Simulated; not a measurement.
# Molecular dynamics of H$_{15}$Br$_{4}$N$_{4}$

Input:

```yaml
crystal:
  lattice:
    - [-4.08, 4.08, 4.08]
    - [4.08, -4.08, 4.08]
    - [4.08, 4.08, -4.08]
  atoms:
    - { symbol: H, position: [-0.06138182, 0.07181577, 0.03235968] }
    - { symbol: H, position: [1.03904744, 0.44745116, 0.37780828] }
    - { symbol: H, position: [0.49707502, 0.82305406, 0.4660164] }
    - { symbol: Br, position: [0.62675867, 0.53681425, 0.55197163] }
    - { symbol: "N", position: [0.04705498, 0.01959701, -0.01349165] }
    - { symbol: H, position: [0.29091365, 0.44258602, -0.07821211] }
    - { symbol: H, position: [0.31168769, -0.0931622, 0.45866041] }
    - { symbol: H, position: [0.03311655, 0.03099854, 0.84310831] }
    - { symbol: H, position: [-0.05998819, 0.27134238, 0.46520486] }
    - { symbol: Br, position: [-0.06667401, -0.06738512, 0.4654375] }
    - { symbol: "N", position: [0.41445567, 0.53356727, -0.11240098] }
    - { symbol: H, position: [0.59656068, 0.11303293, 0.6569982] }
    - { symbol: H, position: [0.55473538, 0.51574982, -0.08145021] }
    - { symbol: H, position: [0.1755415, 0.5008311, 0.64143371] }
    - { symbol: H, position: [0.2225435, 1.12425918, 0.11680752] }
    - { symbol: Br, position: [-0.06562678, 0.46524766, 0.02166508] }
    - { symbol: "N", position: [0.47220678, -0.03490484, 0.49299998] }
    - { symbol: H, position: [-0.06084255, 0.52764505, 0.52681516] }
    - { symbol: H, position: [1.00086208, -0.15317468, -0.05734281] }
    - { symbol: H, position: [0.49412263, 0.00562215, 0.36660599] }
    - { symbol: H, position: [0.45397683, 0.69681605, -0.07377618] }
    - { symbol: Br, position: [0.51241219, 0.07294998, -0.01123135] }
    - { symbol: "N", position: [0.02795735, 0.45083631, 0.50910473] }
basis:
  ecutwfc: 420.0
kpoints:
  mp_grid: { grid: [2, 2, 2] }
hamiltonian:
  xc: pbe
  dispersion: d3bj
scf:
  occupations: { method: fermi_dirac, width: 0.05 }
  lower_state_search: "off"
md:
  timestep: 0.5
  n_steps: 290
  ensemble: nvt_langevin
  temperature: 1170.0
  initial_velocities: maxwell_boltzmann
  seed: 586060
  friction: 0.02
```

Launched with:

```bash
$ dft run input.yaml --threads 1 --pin off --max-ram 3072MiB --backend cpu --events-out ev --progress --plain --runs-dir out
```

It goes on from the last frame of an earlier run, with new velocities.

Output, in part (step lines):

```
md step     0: t =     0.00 fs  T =  1119.1 K  F+E_penalty+E_count = -12916.88432881 eV  E_kin = 3.327152 eV  (13 SCF iters)
md step     1: t =     0.50 fs  T =  1155.0 K  F+E_penalty+E_count = -12916.99005838 eV  E_kin = 3.433647 eV  (12 SCF iters)
md step     2: t =     1.00 fs  T =  1129.9 K  F+E_penalty+E_count = -12916.92199039 eV  E_kin = 3.359256 eV  (12 SCF iters)
md step     3: t =     1.50 fs  T =  1105.1 K  F+E_penalty+E_count = -12916.71155721 eV  E_kin = 3.285580 eV  (12 SCF iters)
md step     4: t =     2.00 fs  T =  1001.0 K  F+E_penalty+E_count = -12916.44682561 eV  E_kin = 2.975985 eV  (11 SCF iters)
md step     5: t =     2.50 fs  T =   872.0 K  F+E_penalty+E_count = -12916.24993679 eV  E_kin = 2.592493 eV  (9 SCF iters)
md step     6: t =     3.00 fs  T =   890.8 K  F+E_penalty+E_count = -12916.16431113 eV  E_kin = 2.648222 eV  (8 SCF iters)
md step     7: t =     3.50 fs  T =   844.3 K  F+E_penalty+E_count = -12916.12818820 eV  E_kin = 2.509988 eV  (8 SCF iters)
[... lines left out ...]
```

The steps, from the saved trajectory:

```
time (fs)  T (K)  potential energy less start (eV)
      0.0   1119                             0.000
      4.5    792                             0.830
      9.0    947                             0.476
     13.5    897                             0.590
     18.0    821                             1.212
     22.5   1027                             0.879
     27.0    859                             1.304
     31.5   1134                             0.881
     36.0   1047                             0.884
     40.5   1046                             1.070
     45.0   1129                             1.000
     49.5   1001                             1.347
     54.0   1047                             1.143
     58.5    972                             1.198
     63.0   1159                             1.139
     67.5   1215                             1.491
     72.0   1265                             1.189
     76.5   1334                             1.373
     81.0   1115                             2.380
     85.5   1395                             1.469
     90.0   1004                             2.861
     94.5   1123                             1.986
     99.0   1244                             1.528
    103.5   1016                             2.570
    108.0   1316                             2.052
    112.5   1475                             1.416
    117.0   1289                             1.863
    121.5   1286                             2.464
    126.0   1246                             2.563
    130.5   1248                             2.240
    135.0   1221                             2.755
    139.5   1223                             2.313
    144.0   1560                             1.749
```

All steps were run. A run of 0.14 ps of so small a system gives no equilibrium averages. Limits of this set-up: coarse k mesh, odd electron count without spin.

Mean squared displacements from the first frame to the last, about the centre of mass: H 3.28 Å², Br 0.35 Å², N 1.02 Å².

Last frame:

```xyz
23
Lattice="-4.0800 4.0800 4.0800 4.0800 -4.0800 4.0800 4.0800 4.0800 -4.0800" Properties=species:S:1:pos:R:3
H -1.046 0.071 0.854
H 0.553 4.498 3.101
H 3.718 -0.884 3.512
Br 1.863 2.558 1.879
N -0.317 0.060 0.152
H -0.751 -0.196 2.423
H -1.941 2.571 -0.533
H 4.371 3.447 -3.582
H 4.208 0.590 0.553
Br 2.009 1.663 -2.733
N -0.294 -0.498 3.215
H -1.044 2.844 0.907
H -1.247 -0.944 3.599
H 4.258 2.179 -0.479
H 3.263 -4.560 3.528
Br 2.740 -2.215 1.199
N -1.300 3.224 -0.093
H 3.098 1.007 -0.742
H -3.930 4.889 3.930
H -1.556 4.367 0.159
H -0.125 0.321 3.892
Br -2.194 2.355 2.844
N 4.149 1.070 -0.406
```

Run time: 20 min on 1 thread of Arm Neoverse V2, with other jobs on the host, peak memory 0.56 GiB.
